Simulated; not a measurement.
**TiRe and its elements: formation energy from the elements from a Python script**

Is TiRe stable against its elements? Wanted for TiRe and its elements: a formation energy from the elements.

Program: an electronic-structure code, driven from Python. Level of theory: DFT PBEsol, plane waves, PAW. These are calculated values, not measurements.

**What was measured.**

“Impact of oxygen ordering on titanium lattice parameters”, 2024, arxiv:2402.07147 reports, for a bulk crystal of Ti at 298 K: lattice constant a 2.9536 ± 0.0001 Å; lattice constant c 4.685 ± 0.0001 Å.

The runs below are set against these values where they give the same quantity.

## 1. The system

TiRe Pm-3m: It takes space group Pm-3m (No. 221, cubic). The conventional cell has a = 3.118 Å, b = 3.118 Å, c = 3.118 Å, α = 90.00°, β = 90.00°, γ = 90.00°. Ti (site symmetry m-3m) has 8 Re at 2.70 Å as nearest neighbours. Around Re (site symmetry m-3m) lie 8 Ti at 2.70 Å.

Ti P6_3/mmc: Symmetry: P6_3/mmc, No. 194, hexagonal system. Conventional cell: a = 2.950 Å, b = 2.950 Å, c = 4.680 Å, α = 90.00°, β = 90.00°, γ = 120.00°. Around Ti (site symmetry -6m2) lie 12 Ti at 2.89 to 2.95 Å.

Re P6_3/mmc: Symmetry: P6_3/mmc, No. 194, hexagonal system. The conventional cell has a = 2.761 Å, b = 2.761 Å, c = 4.458 Å, α = 90.00°, β = 90.00°, γ = 120.00°. Around Re (site symmetry -6m2) lie 12 Re at 2.74 to 2.76 Å.

No structure file is read: the coordinates are typed or built in the script.

## 2. The script

The input, tire.py:

```python
"""Formation energy of TiRe from the elements, after relaxing cells and atoms."""

from collections import Counter
import warnings

import dft
import numpy as np


def compute(name, crystal):
    calc = (
        crystal.calculation()
        .basis(630)
        .mixing("broyden")
        .scf(max_iterations=60)
        .accuracy("low")
        .functional("PBEsol")
        .kpoints(spacing=0.39)
        .occupations("cold", width=0.05)
        .stress()
    )
    calc = calc.relax(force_tolerance=0.01, cell=True)
    return calc.run()


def counts(outcome):
    return Counter(site.symbol for site in outcome.lattice.sites)

def formation_energy(outcome, mu):
    n = counts(outcome)
    return (outcome.report["energy_sigma0_ev"] - sum(k * mu[element] for element, k in n.items())) / sum(n.values())


def volume_per_atom(outcome):
    return abs(np.linalg.det(outcome.lattice.cell_ang)) / len(outcome.lattice.sites)


def main() -> None:
    warnings.simplefilter("ignore", dft.DeckWarning)

    phases = {}
    tire = (
        dft.Lattice.cubic(3.118)
        .space_group(221)
        .atom("Ti", (0.5, 0.5, 0.5))
        .atom("Re", (0.0, 0.0, 0.0))
    )
    phases["TiRe"] = tire
    ti = (
        dft.Lattice.of((2.95, 0.0, 0.0), (-1.475, 2.55477494, 0.0), (0.0, 0.0, 4.68))
        .atom("Ti", (1 / 3, 2 / 3, 0.25))
        .atom("Ti", (2 / 3, 1 / 3, 0.75))
    )
    phases["Ti"] = ti
    re = (
        dft.Lattice.from_parameters(2.7608, 2.7608, 4.4582, alpha=90, beta=90, gamma=120)
        .space_group(194)
        .atom("Re", (1 / 3, 2 / 3, 0.25))
    )
    phases["Re"] = re

    done = {}
    for name, crystal in phases.items():
        done[name] = compute(name, crystal)
        print(f"{name}: {done[name].report['energy_sigma0_ev']:.4f} eV, {len(done[name].lattice.sites)} atoms")

    # chemical potentials of the elements at zero temperature
    references = {"Ti": "Ti", "Re": "Re"}
    mu = {element: done[name].report["energy_sigma0_ev"] / len(done[name].lattice.sites) for element, name in references.items()}

    target = done["TiRe"]
    heat = formation_energy(target, mu)
    for element, value in mu.items():
        print(f"mu({element}) = {value:.4f} eV from {references[element]}, {volume_per_atom(done[references[element]]):.2f} A^3/atom")
    print(f"formation energy of TiRe: {heat:.4f} eV/atom = {96.4853 * heat:.1f} kJ/mol of atoms")


if __name__ == "__main__":
    main()
```

## 3. The run

The run is started by

```console
$ python tire.py
```

The program printed:

```text
TiRe: -13211.9818 eV, 2 atoms
Ti: -4947.7961 eV, 2 atoms
Re: -21474.4966 eV, 2 atoms
mu(Ti) = -2473.8981 eV from Ti, 16.74 A^3/atom
mu(Re) = -10737.2483 eV from Re, 14.54 A^3/atom
formation energy of TiRe: -0.4177 eV/atom = -40.3 kJ/mol of atoms
```

Run time: 11 s. Hardware: 1 thread of AMD EPYC 9R14 (Zen 4), shared host; peak memory 0.44 GiB.

Lines on the test bed's own set-up are left out of the output.

## 4. The engine's runs

One row for each of the 3 runs:

```tsv
run	system	space group at the end	energy (eV/atom)	from the elements (meV/atom)	final volume (Å³/atom)	pressure (GPa)	SCF cycles in all	CPU time (s)
1	TiRe (2 atoms)	Pm-3m	-6605.9909	-417.7	14.62	0.04	31	2.9
2	Ti (2 atoms)	P6_3/mmc	-2473.8981	0.0	16.74	0.01	30	3.3
3	Re (2 atoms)	P6_3/mmc	-10737.2483	0.0	14.54	0.00	33	3.5
```

Energies are extrapolated to zero smearing width, as in the script. Totals carry meaning only in balanced differences at one level of theory.

## 5. The relaxation of run 1, step by step

Relaxation path:

| step | energy from step 1 (eV/cell) | largest force component (eV/Å) | pressure (GPa) | volume (Å³) |
| --- | --- | --- | --- | --- |
| 1 | 0.0000 | 0.0000 | -8.28 | 30.31 |
| 2 | 0.0312 | 0.0000 | 13.98 | 27.82 |
| 3 | -0.0281 | 0.0000 | -0.71 | 29.34 |
| 4 | -0.0283 | 0.0000 | 0.04 | 29.25 |
| 5 | -0.0282 | 0.0000 | 0.04 | 29.25 |

Step 1 is the start. Step 5 repeats the geometry before it on a plane-wave basis chosen anew for that cell, so its energy need not be comparable with the rows above. Step 2 was tried and not accepted.

|  | before | after | change |
| --- | --- | --- | --- |
| a (Å) | 3.118 | 3.081 | -1.2 % |
| b (Å) | 3.118 | 3.081 | -1.2 % |
| c (Å) | 3.118 | 3.081 | -1.2 % |
| volume (Å³/atom) | 15.16 | 14.62 | -3.5 % |
| shortest distance (Å) | 2.700 | 2.668 | -1.2 % |
| space group (0.01 Å) | Pm-3m | Pm-3m | same |

The run keeps the 48 symmetry operations of the start, so it could not have lowered the symmetry.

## 6. The relaxation of run 2, step by step

The steps of the relaxation:

| step | energy from step 1 (eV/cell) | largest force component (eV/Å) | pressure (GPa) | volume (Å³) |
| --- | --- | --- | --- | --- |
| 1 | 0.0000 | 0.0000 | -5.66 | 35.27 |
| 2 | 0.0264 | 0.0000 | 9.23 | 31.28 |
| 3 | -0.0338 | 0.0000 | -0.52 | 33.63 |
| 4 | -0.0341 | 0.0000 | 0.06 | 33.47 |
| 5 | -0.0341 | 0.0000 | 0.01 | 33.48 |
| 6 | -0.0340 | 0.0000 | 0.01 | 33.48 |

Step 1 is the start. Step 6 repeats the geometry before it on a plane-wave basis chosen anew for that cell, so its energy need not be comparable with the rows above. Step 2 was tried and not accepted.

|  | before | after | change |
| --- | --- | --- | --- |
| a (Å) | 2.950 | 2.887 | -2.1 % |
| b (Å) | 2.950 | 2.887 | -2.1 % |
| c (Å) | 4.680 | 4.638 | -0.9 % |
| volume (Å³/atom) | 17.64 | 16.74 | -5.1 % |
| shortest distance (Å) | 2.894 | 2.856 | -1.3 % |
| space group (0.01 Å) | P6_3/mmc | P6_3/mmc | same |

Forces and stress were held to the start's 24 operations: a distortion of lower symmetry was not tested.

## 7. Results

| quantity | value |
| --- | --- |
| formation energy | -0.4177 eV/atom |
| runs compared | 3 |
| energy of TiRe (run 1) from the elements | -418 meV/atom |

What this shows: The formation energy is negative: it is stable against its elements at zero temperature, which says nothing yet of competing compounds. The formation energy is -0.418 eV an atom (-40.3 kJ per mole of atoms), so TiRe lies below the reference phases. In run 1, the volume shrank by 3.5 % over 2 moves, and the space group stayed Pm-3m. A measured lattice constant a of Ti is 2.9536 Å (298 K; “Impact of oxygen ordering on titanium lattice parameters”, 2024, arxiv:2402.07147); the calculated 2.887 Å misses it by -2.2 %. 4 values of this kind are on record (2.9536 to 2.9646 Å); this one was drawn at random, colder ones first, those with a stated uncertainty first. A measured lattice constant c of Ti is 4.685 Å (298 K; “Impact of oxygen ordering on titanium lattice parameters”, 2024, arxiv:2402.07147); the calculated 4.638 Å misses it by -1.0 %. 4 values of this kind are on record (4.685 to 4.7036 Å); this one was drawn at random, colder ones first, those with a stated uncertainty first. That is the cell relaxed with PBEsol, without thermal expansion or zero-point motion. In run 2, over 3 moves the cell shrank by 5.1 % in volume, and the space group stayed P6_3/mmc. Notes:
- The run is spin-unpolarised.
- For the metals among these cells the mesh is coarse, so their volumes and pressures are rough.
- Spin-orbit coupling, which matters for elements this heavy, is left out.
- The compound is the structure given, not necessarily its lowest; energies are at zero temperature, with no correction for gases. A semilocal functional's error on such energies is often 0.05 to 0.1 eV an atom, and 0.1 to 0.3 eV against gases such as O2 or F2.
